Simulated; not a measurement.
# GaAg2: a trial structure relaxed

Where does GaAg2 go from the start given, structure listed in a database for this formula (P-62m, No. 189)?

Method: DFT PBE, scalar-relativistic, plane waves, PAW.

**1. The system as given**

It takes space group P-62m (No. 189, hexagonal). The conventional cell has a = 7.733 Å, b = 7.733 Å, c = 2.912 Å, α = 90.00°, β = 90.00°, γ = 120.00°. Ga (site symmetry -6) is surrounded by 9 Ag at 2.69 to 2.87 Å and 2 Ga at 2.91 Å. Around Ga (site symmetry -62m) lie 9 Ag at 2.77 to 2.80 Å and 2 Ga at 2.91 Å. Ag (site symmetry m2m) has 4 Ga at 2.69 to 2.77 Å and 8 Ag at 2.91 to 2.99 Å as nearest neighbours. Ag (site symmetry m2m) is surrounded by 5 Ga at 2.80 to 2.87 Å and 8 Ag at 2.91 to 2.99 Å.

As a file:

```cif
data_structure
_symmetry_space_group_name_H-M 'P 1'
_symmetry_Int_Tables_number 1
_cell_length_a 7.7332
_cell_length_b 7.7332
_cell_length_c 2.9121
_cell_angle_alpha 90.000
_cell_angle_beta 90.000
_cell_angle_gamma 120.000
_cell_volume 150.82
loop_
_atom_site_label
_atom_site_type_symbol
_atom_site_fract_x
_atom_site_fract_y
_atom_site_fract_z
_atom_site_occupancy
Ga1 Ga 0.66667 0.33333 0.00000 1
Ga2 Ga 0.33333 0.66667 0.00000 1
Ga3 Ga 0.00000 0.00000 0.50000 1
Ag1 Ag 0.30496 0.00000 0.00000 1
Ag2 Ag 0.69504 0.69504 0.00000 1
Ag3 Ag 0.00000 0.30496 0.00000 1
Ag4 Ag 0.00000 0.63812 0.50000 1
Ag5 Ag 0.36188 0.36188 0.50000 1
Ag6 Ag 0.63812 0.00000 0.50000 1
```

**2. Probe: one point at the start**

Input file input.yaml:

```yaml
crystal:
  lattice:
    - [7.733150018, 0.0, 0.0]
    - [-3.866575009, 6.6971043669, 0.0]
    - [0.0, 0.0, 2.9120979]
  atoms:
    - { symbol: Ga, position: [0.66666667, 0.33333333, 0.0] }
    - { symbol: Ga, position: [0.33333333, 0.66666667, 0.0] }
    - { symbol: Ga, position: [0.0, 0.0, 0.5] }
    - { symbol: Ag, position: [0.30496361, 0.0, 0.0] }
    - { symbol: Ag, position: [0.69503639, 0.69503639, 0.0] }
    - { symbol: Ag, position: [0.0, 0.30496361, 0.0] }
    - { symbol: Ag, position: [0.0, 0.63812103, 0.5] }
    - { symbol: Ag, position: [0.36187897, 0.36187897, 0.5] }
    - { symbol: Ag, position: [0.63812103, 0.0, 0.5] }
basis:
  ecutwfc: 420
kpoints:
  mp_grid: { grid: [3, 3, 6] }
hamiltonian:
  xc: pbe
scf:
  occupations: { method: gaussian, width: 0.1 }
  lower_state_search: "off"
output:
  forces: true
  stress: true
  eigenvalues: true
```

Started as:

```bash
$ dft run input.yaml --threads 1 --pin off --max-ram 2560MiB --backend cpu --events-out ev --progress --plain --runs-dir out
```

What it wrote, cut to the lines that bear on the results:

```text
Warning: RAYON_NUM_THREADS=1 ignored (pool sized by the plan → 1); use --threads N
[...]
Pseudopotentials: kind: paw
Pseudopotential: Ga, paw, valence charge 13, recommended cutoff 420 eV (normal), Ga.paw
Pseudopotential: Ag, paw, valence charge 19, recommended cutoff 420 eV (normal), Ag.paw
Functional definition: PBE
[...]
Crystal: 9 atoms, lattice volume = 150.817 Å³
Basis set: ecut = 420 eV, 2943 PW (Γ), exchange–correlation on 108×108×40 points (8 copies of the dense FFT grid, shifted against one another)
Bands: 92, of which v1, the nominal top of the filled ones, is band 77 counted from 1 (76 counted from 0)
Symmetry: 12 space group operations
Space group: P-62m (ITA 189), of the structure as read, at distance tolerance 5.3e-5 Å
[...]
Entropy (-TS):   -0.019674 eV (-2.186 meV/atom)
Fermi energy:    16.022752 eV
[...]
--- Forces (eV/Å), atoms counted from 1 ---
  atom   1  Ga    -0.00000000     0.00000000     0.00000000
  atom   2  Ga    -0.00000000     0.00000000     0.00000000
  atom   3  Ga     0.00000000    -0.00000000    -0.00000000
  atom   4  Ag    -0.02037309     0.00000000    -0.00000000
  atom   5  Ag     0.01018654     0.01764361    -0.00000000
  atom   6  Ag     0.01018654    -0.01764361     0.00000000
  atom   7  Ag     0.00204206    -0.00353696     0.00000000
  atom   8  Ag     0.00204206     0.00353696     0.00000000
[...]
--- Stress (GPa, compression-positive) ---
        3.954812      -0.000000      -0.000000
       -0.000000       3.954812      -0.000000
       -0.000000      -0.000000       2.087015
  P = ⅓ Tr σ = 3.3322 GPa (33.322 kbar)
--- Band table (eV; the first three rows and the last of 12) ---
[...]
```

It took 16 s on 1 thread of Arm Neoverse V2, shared host; peak memory 0.43 GiB.

Read-out: pressure 3.3 GPa, largest force 0.02 eV/Å, gap on this mesh none (metal). The gap decides the next run's mesh: 6×6×12 points.

[end of part 1 of 3]
